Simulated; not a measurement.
# LuBr3: a trial structure relaxed, part 2 of 3

Where does this trial cell of LuBr3 go when cell and atoms are let free?

DFT PBE, scalar-relativistic, plane waves, PAW.

### 4 Another rough relaxation

The end of the coarse run is made exact in the group found at a tolerance of 0.06 Å and reduced to its primitive cell.

Contents of input.yaml:

```yaml
crystal:
  lattice:
    - [3.4628340957, 0.0, 0.0]
    - [0.0, 3.4628340957, 0.0]
    - [0.0, 0.0, 9.1371792249]
  atoms:
    - { symbol: Lu, position: [0.0, 0.0, 0.0] }
    - { symbol: Br, position: [0.5, 0.5, 0.8182253564] }
    - { symbol: Br, position: [0.0, 0.0, 0.5] }
    - { symbol: Br, position: [0.5, 0.5, 0.1817746436] }
basis:
  ecutwfc: 420
kpoints:
  mp_grid: { grid: [6, 6, 2] }
hamiltonian:
  xc: pbe
scf:
  occupations: { method: gaussian, width: 0.1 }
  lower_state_search: "off"
output:
  forces: true
  stress: true
  eigenvalues: true
relax:
  adjacent_minimum: "off"
  f_tol: 0.04
  max_steps: 70
  cell: { stress_tol: 0.4 }
```

Launch:

```console
dft run input.yaml --threads 1 --pin off --max-ram 2560MiB --backend cpu --events-out ev --progress --plain --runs-dir out
```

Standard output, cut to the lines that bear on the results:

```text
[...]
relax step   7: F+E_penalty+E_count = -23086.12789187 eV  Δ(F+E_penalty+E_count) = +5.519e-4 eV  max|allowed force component| = 2.489e-3 eV/Å  Δτ_max = 0.0000 Å  P = +0.009 GPa  Ω = 104.700 Å³  stress off target by 1.45e-2 GPa  SCF on the basis re-selected at this cell (its energy is not [...]
SCF converged after 6 iterations
Free energy (F): -23086.127892 eV
[...]
E sigma→0 (E₀):  -23086.121352 eV
[...]
  cell:  # Å, volume = 104.6996 Å³
    - [3.532294442081509, 5.487833159860386e-34, 0.0]
    - [-5.662050085570239e-34, 3.532294442081509, 0.0]
    - [0.0, 0.0, 8.391340763099786]
  atoms:
    - { symbol: Lu, position: [3.150190645626554e-35, -9.12469014595278e-36, 0.0] }
    - { symbol: Br, position: [0.5, 0.5, 0.8064069211546236] }
    - { symbol: Br, position: [-4.844775958446356e-35, 9.993708255091139e-36, 0.5] }
    - { symbol: Br, position: [0.5, 0.5, 0.1935930788453766] }
```

Wall time 63 s (1 thread of Intel Xeon at 2.50GHz (Skylake/Cascade Lake), shared host); peak memory 0.42 GiB.

### 5 Final relaxation

The end of the coarse run is made exact in the group found at a tolerance of 0.06 Å and reduced to its primitive cell.

Contents of input.yaml:

```yaml
crystal:
  lattice:
    - [3.5322944421, 0.0, 0.0]
    - [0.0, 3.5322944421, 0.0]
    - [0.0, 0.0, 8.3913407631]
  atoms:
    - { symbol: Lu, position: [0.0, 0.0, 0.0] }
    - { symbol: Br, position: [0.5, 0.5, 0.8064069212] }
    - { symbol: Br, position: [0.0, 0.0, 0.5] }
    - { symbol: Br, position: [0.5, 0.5, 0.1935930788] }
basis:
  ecutwfc: 420
kpoints:
  mp_grid: { grid: [14, 14, 6] }
hamiltonian:
  xc: pbe
scf:
  occupations: { method: gaussian, width: 0.1 }
output:
  forces: true
  stress: true
  eigenvalues: true
  write_density: true
  write_potential: true
  elf: true
  volumetric_format: npy
relax:
  adjacent_minimum: "off"
  f_tol: 0.01
  max_steps: 80
  cell: { stress_tol: 0.05 }
```

Launch:

```console
dft run input.yaml --threads 1 --pin off --max-ram 2560MiB --backend cpu --events-out ev --progress --plain --runs-dir out
```

Standard output:

```text
Warning: RAYON_NUM_THREADS=1 ignored (pool sized by the plan → 1); use --threads N
Engine: dft, x86_64-unknown-linux-gnu
Pseudopotentials: kind: paw
Pseudopotential: Lu, paw, valence charge 25, recommended cutoff 420 eV (normal), Lu.paw
Pseudopotential: Br, paw, valence charge 7, recommended cutoff 420 eV (normal), Br.paw
Functional definition: PBE
  parameter kappa = 0.804
  parameter beta = 0.06672455060314922
  exchange = pbe_x(kappa = kappa, mu = beta*pi^2/3)
  correlation = pbe_c(beta = beta)
Crystal: 4 atoms, lattice volume = 104.700 Å³
Basis set: ecut = 420 eV, 2065 PW (Γ), exchange–correlation on 48×48×120 points (8 copies of the dense FFT grid, shifted against one another)
Bands: 28, of which v1, the nominal top of the filled ones, is band 23 counted from 1 (22 counted from 0)
Symmetry: 16 space group operations
Space group: P4/mmm (ITA 123), of the structure as read, at distance tolerance 4.7e-5 Å
k-points: 144 of 1176
Non-local potential: Lu, projectors of the file, l = 0: 3, l = 1: 2, l = 2: 2, l = 3: 3
Non-local potential: Br, projectors of the file, l = 0: 2, l = 1: 2, l = 2: 2
PAW form: soft (Blöchl's): semilocal exchange-correlation on the pseudo side does not see the compensation charge
PAW one-centre angular grid: Lu, 590 points (default); XC on 64 Gauss nodes
PAW one-centre angular grid: Br, 110 points (default); XC on 64 Gauss nodes
Initial density: superposition of atomic densities (neutral atoms: chi_scale 0, normalization atom), corrected by the library's trained network
Initial wavefunctions: pseudopotential atomic-orbital guess
Functional: x = pbe(κ = 0.804, μ = 0.2195149727645171), c = pbe(β = 0.06672455060314922)
SCF iter   1: F=—  HF=-23086.152727 eV  |F-HF|=—  |Δ(HF+E_count)|=         —  Δρ=1.00e-2  dr2=8.16e-1  ethr=1.77e-3  ⟨swp⟩=8.3  Hψ=21995  notcnv=0
preconditioner: auto → Kerker (q_TF=auto, 2.379 Å⁻¹)  [metal: Δε(μ)=0.009 eV  Ē_g=8.864 eV  σ=0.100 eV  W_gap=0.05  n_scr=26 (ndim 8)  ℏωp=22.4 eV  f_vac=0.009  D(μ)=2.74/eV (n_scr^D=16)]
SCF iter   2: F=—  HF=-23086.120443 eV  |F-HF|=—  |Δ(HF+E_count)|=   3.23e-2  Δρ=5.09e-3  dr2=2.46e-1  ethr=1.77e-3  ⟨swp⟩=1.4  Hψ=5497  notcnv=0
SCF iter   3: F=—  HF=-23086.110152 eV  |F-HF|=—  |Δ(HF+E_count)|=   1.03e-2  Δρ=3.18e-3  dr2=7.68e-2  ethr=5.34e-4  ⟨swp⟩=2.0  Hψ=6268  notcnv=0  defer=22
SCF iter   4: F=—  HF=-23086.100633 eV  |F-HF|=—  |Δ(HF+E_count)|=   9.52e-3  Δρ=2.27e-3  dr2=5.02e-3  ethr=1.67e-4  ⟨swp⟩=2.0  Hψ=6236  notcnv=0  defer=18
SCF iter   5: F=—  HF=-23086.101329 eV  |F-HF|=—  |Δ(HF+E_count)|=   6.96e-4  Δρ=1.37e-3  dr2=8.15e-3  ethr=1.09e-5  ⟨swp⟩=3.0  Hψ=8448  notcnv=0  defer=18
SCF iter   6: F=—  HF=-23086.099892 eV  |F-HF|=—  |Δ(HF+E_count)|=   1.44e-3  Δρ=3.78e-4  dr2=1.47e-4  ethr=1.09e-5  ⟨swp⟩=2.7  Hψ=7772  notcnv=0  defer=18
SCF iter   7: F=—  HF=-23086.099967 eV  |F-HF|=—  |Δ(HF+E_count)|=   7.47e-5  Δρ=2.55e-4  dr2=2.13e-4  ethr=3.19e-7  ⟨swp⟩=2.7  Hψ=8493  notcnv=0  defer=18
SCF iter   8: F=—  HF=-23086.099935 eV  |F-HF|=—  |Δ(HF+E_count)|=   3.16e-5  Δρ=1.74e-4  dr2=8.95e-5  ethr=3.19e-7  ⟨swp⟩=3.0  Hψ=8042  notcnv=0  defer=18
SCF iter   9: F=—  HF=-23086.099922 eV  |F-HF|=—  |Δ(HF+E_count)|=   1.37e-5  Δρ=2.81e-5  dr2=1.64e-6  ethr=1.95e-7  ⟨swp⟩=2.5  Hψ=7772  notcnv=0  defer=21
SCF iter  10: F=—  HF=-23086.099922 eV  |F-HF|=—  |Δ(HF+E_count)|=   4.77e-7  Δρ=1.36e-5  dr2=3.52e-7  ethr=3.56e-9  ⟨swp⟩=2.2  Hψ=7265  notcnv=0  defer=21
SCF iter  11: F=-23086.099922 eV  HF=-23086.099922 eV  |F-HF|=3.97e-9  |Δ(HF+E_count)|=   6.89e-8  Δρ=3.27e-6  dr2=1.94e-8  ethr=2.17e-10  ⟨swp⟩=16.1  Hψ=45907  notcnv=0
SCF 1 converged in 11 iterations: F = -23086.099922 eV  dr2 = 1.94e-8
  Residual-converged pass: ⟨swp⟩=1.0  Hψ=4609  notcnv=0  max |occ|·‖R‖ = 7.0e-9 eV (tolerance 1.0e-8 eV)  dr2=1.94e-8  dr2_onsite=2.74e-9  max |Δocc| = 7.4e-11
relax step   1: F+E_penalty+E_count = -23086.09992225 eV  Δ(F+E_penalty+E_count) = +0.000e0 eV  max|allowed force component| = 7.433e-3 eV/Å  Δτ_max = 0.0000 Å  P = +0.105 GPa  Ω = 104.700 Å³  (11 SCF iters, dr2 threshold 1.00e-7 eV, accepted)
Crystal: 4 atoms, lattice volume = 105.046 Å³
Basis set: ecut = 420 eV, 2063 PW (Γ), exchange–correlation on 48×48×120 points (8 copies of the dense FFT grid, shifted against one another)
Initial density: handed on by an earlier stage of this run
Initial wavefunctions: those handed on with the density
iter 1 solved again at ethr=2.23e-4 eV; its pass at ethr=3.10e-3 eV (dr2=1.03e-1 eV) is discarded
SCF iter   1: F=—  HF=-23086.108673 eV  |F-HF|=—  |Δ(HF+E_count)|=         —  Δρ=3.66e-3  dr2=1.00e-1  ethr=2.23e-4  ⟨swp⟩=2.0  Hψ=22117  notcnv=0
preconditioner: auto → Kerker (q_TF=auto, 2.378 Å⁻¹)  [metal: Δε(μ)=0.025 eV  Ē_g=8.902 eV  σ=0.100 eV  W_gap=0.14  n_scr=26 (ndim 8)  ℏωp=22.3 eV  f_vac=0.009  D(μ)=2.85/eV (n_scr^D=16)]
SCF iter   2: F=—  HF=-23086.104121 eV  |F-HF|=—  |Δ(HF+E_count)|=   4.55e-3  Δρ=1.73e-3  dr2=2.75e-2  ethr=2.18e-4  ⟨swp⟩=1.6  Hψ=4644  notcnv=0
SCF iter   3: F=—  HF=-23086.102864 eV  |F-HF|=—  |Δ(HF+E_count)|=   1.26e-3  Δρ=9.73e-4  dr2=7.31e-4  ethr=5.98e-5  ⟨swp⟩=2.0  Hψ=6101  notcnv=0
SCF iter   4: F=—  HF=-23086.102137 eV  |F-HF|=—  |Δ(HF+E_count)|=   7.27e-4  Δρ=6.81e-4  dr2=3.36e-4  ethr=1.59e-6  ⟨swp⟩=3.2  Hψ=8766  notcnv=0
SCF iter   5: F=—  HF=-23086.102113 eV  |F-HF|=—  |Δ(HF+E_count)|=   2.41e-5  Δρ=1.57e-4  dr2=2.04e-4  ethr=7.30e-7  ⟨swp⟩=2.1  Hψ=7117  notcnv=0
SCF iter   6: F=—  HF=-23086.102099 eV  |F-HF|=—  |Δ(HF+E_count)|=   1.38e-5  Δρ=1.58e-4  dr2=2.74e-5  ethr=4.43e-7  ⟨swp⟩=2.5  Hψ=7199  notcnv=0
SCF iter   7: F=—  HF=-23086.102101 eV  |F-HF|=—  |Δ(HF+E_count)|=   1.35e-6  Δρ=5.09e-5  dr2=1.43e-6  ethr=5.95e-8  ⟨swp⟩=2.0  Hψ=7083  notcnv=0
SCF iter   8: F=—  HF=-23086.102101 eV  |F-HF|=—  |Δ(HF+E_count)|=   5.07e-7  Δρ=1.57e-5  dr2=5.46e-7  ethr=7.80e-10  ⟨swp⟩=16.5  Hψ=53012  notcnv=0
SCF iter   9: F=-23086.102101 eV  HF=-23086.102101 eV  |F-HF|=9.96e-8  |Δ(HF+E_count)|=   2.70e-8  Δρ=6.73e-6  dr2=1.10e-7  ethr=7.80e-10  ⟨swp⟩=13.5  Hψ=45934  notcnv=0
SCF 2 converged in 9 iterations: F = -23086.102101 eV  dr2 = 1.10e-7
relax step   2: F+E_penalty+E_count = -23086.10210098 eV  Δ(F+E_penalty+E_count) = -2.179e-3 eV  max|allowed force component| = 7.633e-2 eV/Å  Δτ_max = 0.0023 Å  P = -0.043 GPa  Ω = 105.046 Å³  energy of the carried Pulay correction = -5.205e-5 eV  (9 SCF iters, dr2 threshold 3.59e-7 eV, accepted)
Crystal: 4 atoms, lattice volume = 105.495 Å³
Basis set: ecut = 420 eV, 2039 PW (Γ), exchange–correlation on 48×48×120 points (8 copies of the dense FFT grid, shifted against one another)
iter 1 solved again at ethr=1.63e-4 eV; its pass at ethr=3.10e-3 eV (dr2=7.48e-2 eV) is discarded
SCF iter   1: F=—  HF=-23086.109110 eV  |F-HF|=—  |Δ(HF+E_count)|=         —  Δρ=3.46e-3  dr2=7.48e-2  ethr=1.63e-4  ⟨swp⟩=2.0  Hψ=28269  notcnv=0
preconditioner: auto → Kerker (q_TF=auto, 2.376 Å⁻¹)  [metal: Δε(μ)=0.001 eV  Ē_g=8.867 eV  σ=0.100 eV  W_gap=0.00  n_scr=26 (ndim 8)  ℏωp=22.3 eV  f_vac=0.009  D(μ)=2.83/eV (n_scr^D=16)]
SCF iter   2: F=—  HF=-23086.105220 eV  |F-HF|=—  |Δ(HF+E_count)|=   3.89e-3  Δρ=1.65e-3  dr2=2.15e-2  ethr=1.63e-4  ⟨swp⟩=1.1  Hψ=4290  notcnv=0
SCF iter   3: F=—  HF=-23086.103923 eV  |F-HF|=—  |Δ(HF+E_count)|=   1.30e-3  Δρ=5.03e-4  dr2=2.46e-4  ethr=4.68e-5  ⟨swp⟩=1.1  Hψ=4049  notcnv=0
SCF iter   4: F=—  HF=-23086.104106 eV  |F-HF|=—  |Δ(HF+E_count)|=   1.83e-4  Δρ=2.22e-4  dr2=7.92e-5  ethr=5.35e-7  ⟨swp⟩=3.1  Hψ=9434  notcnv=0
SCF iter   5: F=—  HF=-23086.104081 eV  |F-HF|=—  |Δ(HF+E_count)|=   2.47e-5  Δρ=1.22e-4  dr2=4.54e-5  ethr=1.72e-7  ⟨swp⟩=3.2  Hψ=8293  notcnv=0
SCF iter   6: F=—  HF=-23086.104075 eV  |F-HF|=—  |Δ(HF+E_count)|=   5.46e-6  Δρ=5.10e-5  dr2=4.12e-6  ethr=9.87e-8  ⟨swp⟩=2.9  Hψ=8523  notcnv=0
SCF iter   7: F=—  HF=-23086.104075 eV  |F-HF|=—  |Δ(HF+E_count)|=   5.56e-7  Δρ=1.50e-5  dr2=4.49e-7  ethr=8.96e-9  ⟨swp⟩=2.7  Hψ=8525  notcnv=0
SCF iter   8: F=-23086.104075 eV  HF=-23086.104075 eV  |F-HF|=2.42e-8  |Δ(HF+E_count)|=   1.29e-7  Δρ=6.47e-6  dr2=8.09e-8  ethr=7.92e-10  ⟨swp⟩=16.8  Hψ=50808  notcnv=0
SCF 3 converged in 8 iterations: F = -23086.104075 eV  dr2 = 8.09e-8
  Residual-converged pass: ⟨swp⟩=1.0  Hψ=4615  notcnv=0  max |occ|·‖R‖ = 7.1e-9 eV (tolerance 1.0e-8 eV)  dr2=8.09e-8  dr2_onsite=7.09e-9  max |Δocc| = 2.4e-10
relax step   3: F+E_penalty+E_count = -23086.10407500 eV  Δ(F+E_penalty+E_count) = -1.974e-3 eV  max|allowed force component| = 1.156e-2 eV/Å  Δτ_max = 0.0146 Å  P = -0.500 GPa  Ω = 105.495 Å³  energy of the carried Pulay correction = -1.191e-4 eV  (8 SCF iters, dr2 threshold 3.64e-7 eV, accepted)
[... 13 lines left out ...]
relax step   4: F+E_penalty+E_count = -23086.11067630 eV  Δ(F+E_penalty+E_count) = -6.601e-3 eV  max|allowed force component| = 6.545e-2 eV/Å  Δτ_max = 0.0255 Å  P = -0.448 GPa  Ω = 104.416 Å³  energy of the carried Pulay correction = +4.473e-5 eV  (8 SCF iters, dr2 threshold 4.00e-7 eV, accepted)
[... 15 lines left out ...]
relax step   5: F+E_penalty+E_count = -23086.11708484 eV  Δ(F+E_penalty+E_count) = -6.409e-3 eV  max|allowed force component| = 2.360e-2 eV/Å  Δτ_max = 0.0665 Å  P = +0.139 GPa  Ω = 101.223 Å³  energy of the carried Pulay correction = +5.386e-4 eV  (9 SCF iters, dr2 threshold 4.00e-7 eV, accepted)
[... 13 lines left out ...]
relax step   6: F+E_penalty+E_count = -23086.11810038 eV  Δ(F+E_penalty+E_count) = -1.016e-3 eV  max|allowed force component| = 5.262e-3 eV/Å  Δτ_max = 0.0133 Å  P = +0.045 GPa  Ω = 101.752 Å³  energy of the carried Pulay correction = +4.555e-4 eV  (7 SCF iters, dr2 threshold 2.68e-7 eV, accepted)
[... 16 lines left out ...]
relax step   7: F+E_penalty+E_count = -23086.11810277 eV  Δ(F+E_penalty+E_count) = -2.388e-6 eV  max|allowed force component| = 3.110e-3 eV/Å  Δτ_max = 0.0033 Å  P = -0.002 GPa  Ω = 101.936 Å³  energy of the carried Pulay correction = +4.269e-4 eV  (11 SCF iters, accepted)
Basis set: ecut = 420 eV, 1979 PW (Γ), exchange–correlation on 50×50×108 points (8 copies of the dense FFT grid, shifted against one another)
Initial wavefunctions: pseudopotential atomic-orbital guess (no wavefunctions were taken with the density)
iter 1 solved again at ethr=2.22e-7 eV; its pass at ethr=3.10e-3 eV (dr2=1.02e-4 eV) is discarded
SCF iter   1: F=—  HF=-23086.117811 eV  |F-HF|=—  |Δ(HF+E_count)|=         —  Δρ=6.06e-5  dr2=2.65e-7  ethr=2.22e-7  ⟨swp⟩=6.1  Hψ=38230  notcnv=0
preconditioner: auto → Kerker (q_TF=auto, 2.389 Å⁻¹)  [metal: Δε(μ)=0.010 eV  Ē_g=8.880 eV  σ=0.100 eV  W_gap=0.06  n_scr=24 (ndim 8)  ℏωp=22.7 eV  f_vac=0.006  D(μ)=2.74/eV (n_scr^D=16)]
SCF iter   2: F=—  HF=-23086.117814 eV  |F-HF|=—  |Δ(HF+E_count)|=   3.04e-6  Δρ=3.22e-5  dr2=8.49e-8  ethr=5.76e-10  ⟨swp⟩=3.4  Hψ=10933  notcnv=0
SCF iter   3: F=—  HF=-23086.117818 eV  |F-HF|=—  |Δ(HF+E_count)|=   4.05e-6  Δρ=5.36e-6  dr2=1.60e-8  ethr=1.85e-10  ⟨swp⟩=3.1  Hψ=9196  notcnv=0
SCF iter   4: F=—  HF=-23086.117818 eV  |F-HF|=—  |Δ(HF+E_count)|=   9.48e-9  Δρ=2.66e-6  dr2=2.21e-9  ethr=3.48e-11  ⟨swp⟩=3.0  Hψ=8920  notcnv=0
SCF iter   5: F=—  HF=-23086.117818 eV  |F-HF|=—  |Δ(HF+E_count)|=  8.59e-10  Δρ=5.46e-7  dr2=1.08e-10  ethr=4.79e-12  ⟨swp⟩=3.2  Hψ=8987  notcnv=0
SCF iter   6: F=-23086.117818 eV  HF=-23086.117818 eV  |F-HF|=0.00e0  |Δ(HF+E_count)|=  5.46e-11  Δρ=1.25e-7  dr2=1.14e-11  ethr=1.00e-12  ⟨swp⟩=9.9  Hψ=31345  notcnv=0
SCF 8 converged in 6 iterations: F = -23086.117818 eV  dr2 = 1.14e-11
relax step   8: F+E_penalty+E_count = -23086.11781768 eV  Δ(F+E_penalty+E_count) = +2.851e-4 eV  max|allowed force component| = 3.029e-3 eV/Å  Δτ_max = 0.0000 Å  P = -0.003 GPa  Ω = 101.936 Å³  stress off target by 3.96e-3 GPa  SCF on the basis re-selected at this cell (its energy is not comparable with the rows above)  (6 SCF iters)
basis re-selected at this cell: Δ(F+E_penalty+E_count) = +2.851e-4 eV, ΔP = -0.002 GPa vs the last step (what re-selecting the basis moved, of the pressure what is left beyond the Pulay correction that the steps carried, after the strain that the cell walked since its last selection, with what the two solves' SCF thresholds leave and, on support functions, any second-order correction that the steps lacked; it is no measure of the basis error at this ecutwfc). The dense FFT grid was sized anew with the basis: this SCF ran on 25×25×54 points, the steps before it on 24×24×60, so part of this shift can come from that change (see relax.cell in the input reference). This SCF's stress stands 3.96e-3 GPa from its target on what of the cell is left free (relax.cell.stress_tol is 5.00e-2 GPa) and its largest allowed force component is 3.03e-3 eV/Å (relax.f_tol is 1.00e-2 eV/Å): within both
SCF converged after 6 iterations
Free energy (F): -23086.117818 eV
Harris-Foulkes:  -23086.117818 eV  (|F-HF|=0.00e0)
Internal energy: -23086.104098 eV  (E = F + TS)
E sigma→0 (E₀):  -23086.110958 eV
Entropy (-TS):   -0.013720 eV (-3.430 meV/atom)
Fermi energy:    8.384072 eV
--- Per-component energies (eV) ---
  E_band       = -140.431610
  E_kinetic    = 815.109087
  E_local      = -9756.701131  (includes V_loc(G=0)·N_el)
  E_nonlocal   = 787.308473
  E_hartree    = 4130.468016
  E_xc         = -1010.202582
  E_vxc        = -567.384819  (∫ρ·V_xc dr)
  E_paw        = -14113.441602  (= ΣΔE_a)
  E_vpaw       = 320.300982  (= ΣTr[D̂ρ^β])
  E_aug_tail   = 0.000027  (compensation charges beyond the density's cutoff)
  E_ewald      = -3938.644385
  E_smearing   = -0.013720  (= −TS)
  E_closure    = 0.000000  (closes the sum)
  Σ components = -23086.117818   (vs F -23086.117818, Δ=0.00e0)
--- Forces (eV/Å), atoms counted from 1 ---
  atom   1  Lu     0.00000000     0.00000000     0.00000000
  atom   2  Br     0.00000000    -0.00000000    -0.00302904
  atom   3  Br     0.00000000     0.00000000     0.00000000
  atom   4  Br    -0.00000000     0.00000000     0.00302904
  max |Σ_I F_I| component: 9.00e-31 eV/Å
--- Stress (GPa, compression-positive) ---
       -0.003958       0.000000       0.000000
        0.000000      -0.003958       0.000000
        0.000000       0.000000      -0.002514
  P = ⅓ Tr σ = -0.0035 GPa (-0.035 kbar)
--- Band table (eV; the first three rows and the last of 144) ---
  k-point 0: bands = ["-49.3173", "-20.0343", "-19.8617", "-19.8617", "-8.3481", "-7.5980", "-5.1111", "1.9406", "1.9672", "1.9728", "1.9728", "1.9803", "1.9803", "1.9866", "2.4102", "4.8473", "4.9809", "4.9809", "4.9939", "4.9939", "7.4214", "7.5206", "8.3415", "8.3415", "9.2761", "10.5382", "11.5116", "12.4541"]
  k-point 1: bands = ["-49.3173", "-20.0343", "-19.8617", "-19.8617", "-8.3362", "-7.6184", "-5.0966", "1.9415", "1.9672", "1.9729", "1.9729", "1.9803", "1.9803", "1.9866", "2.3436", "4.9508", "4.9508", "5.0005", "5.0237", "5.0237", "7.2774", "7.4219", "8.3432", "8.3432", "9.4982", "10.6213", "11.5116", "12.4595"]
  k-point 2: bands = ["-49.3173", "-20.0343", "-19.8617", "-19.8617", "-8.3106", "-7.6607", "-5.0676", "1.9442", "1.9672", "1.9729", "1.9729", "1.9804", "1.9804", "1.9866", "2.2214", "4.9246", "4.9246", "5.0495", "5.0495", "5.3665", "6.7890", "7.4229", "8.3466", "8.3466", "9.9178", "10.8107", "11.5118", "12.4707"]
  k-point 143: bands = ["-49.3072", "-20.0092", "-20.0092", "-19.9890", "-7.6286", "-7.0729", "-4.6059", "1.9467", "1.9467", "1.9718", "1.9816", "2.0039", "2.0043", "2.0043", "2.7599", "2.7599", "3.0168", "3.0168", "3.2900", "5.9592", "6.4331", "6.5910", "6.5910", "10.2028", "12.4307", "12.4307", "12.4589", "12.5999"]
--- Relaxed structure (7 steps of the walk, 7 accepted, 1 SCFs on fresh bases) ---
  F+E_penalty+E_count = -23086.11781768 eV   max|allowed force component| = 3.029e-3 eV/Å   (the final SCF, on the basis selected at the relaxed cell)
  cell:  # Å, volume = 101.9361 Å³
    - [3.6187406093454118, 2.850686324866328e-33, 6.585451062285355e-33]
    - [2.2011628584410886e-33, 3.6187406093454118, 4.662811690396466e-34]
    - [1.9244781589086875e-32, 1.1077004606960616e-33, 7.784186724176688]
  atoms:
    - { symbol: Lu, position: [-3.433707825123709e-34, -2.8725994966222373e-35, 4.1345561453184294e-19] }
    - { symbol: Br, position: [0.5, 0.5, 0.7959540340839528] }
    - { symbol: Br, position: [-4.045499636359848e-34, 8.681693196001028e-35, 0.5] }
    - { symbol: Br, position: [0.5, 0.5, 0.20404596591604732] }
```

Run time: 9.3 min. Hardware: 1 thread of Intel Xeon at 2.50GHz (Skylake/Cascade Lake), shared host; peak memory 0.63 GiB.

Step by step:

```
step  E - E(step 1) (eV/cell)  largest force component (eV/Å)  pressure (GPa)  volume (Å³)
   1                   0.0000                          0.0074            0.10       104.70
   2                  -0.0022                          0.0763           -0.04       105.05
   3                  -0.0042                          0.0116           -0.50       105.49
   4                  -0.0108                          0.0654           -0.45       104.42
   5                  -0.0172                          0.0236            0.14       101.22
   6                  -0.0182                          0.0053            0.05       101.75
   7                  -0.0182                          0.0031            0.00       101.94
   8                  -0.0179                          0.0030            0.00       101.94
```

Step 1 is the start. Step 8 repeats the geometry before it on a plane-wave basis chosen anew for that cell, so its energy need not be comparable with the rows above.

|  | before | after | change |
| --- | --- | --- | --- |
| a (Å) | 3.532 | 3.619 | +2.4 % |
| b (Å) | 3.532 | 3.619 | +2.4 % |
| c (Å) | 8.391 | 7.784 | -7.2 % |
| volume (Å³/atom) | 26.17 | 25.48 | -2.6 % |
| shortest distance (Å) | 2.980 | 3.012 | +1.1 % |
| space group (0.01 Å) | P4/mmm | P4/mmm | same |

The run keeps the 16 symmetry operations of the start, so it could not have lowered the symmetry.

Density in a lattice plane of the grid's cell (edges 3.62 and 7.78 Å, at 0.000 of the third edge), which holds Lu and Br.

Ten even steps from '0' (0.03 e/Å³) to '9' (47.50 e/Å³):
```
420000000002
000000000000
000000000000
000000000000
000000000000
000000000000
000000000000
000000000000
000000000000
000000000000
000000000000
000000000000
000000000000
000000000000
000000000000
000000000000
000000000000
000000000000
420000000002
951000000015
```
Columns run along the first of these edges and rows up along the second, over one cell in 12 and 20 even steps from the bottom left corner. Atoms in the plane (fractional): Lu at (1.00, 0.00), Br at (1.00, 0.50).

ELF in the same plane.

Ten even steps from '0' (0.01) to '9' (0.88):
```
998411111489
874101110147
110001110001
000000000000
110000000001
542100000124
987410001478
999851015899
149972027994
007983038970
149972027994
999851015899
987410001478
542100000124
110000000001
000000000000
110001110001
874101110147
998411111489
999511111599
```
Columns run along the first of these edges and rows up along the second, over one cell in 12 and 20 even steps from the bottom left corner. Atoms in the plane (fractional): Lu at (1.00, 0.00), Br at (1.00, 0.50).

Both are smooth fields of the valence electrons: close to the nuclei they are not physical.

The highest ELF values outside the cores: 0.92 beside Br, off the lines to its neighbours, 0.8 Å from Br; 0.89 in the shell around Br, 0.9 Å from Br.

(Continued in part 3 of 3.)
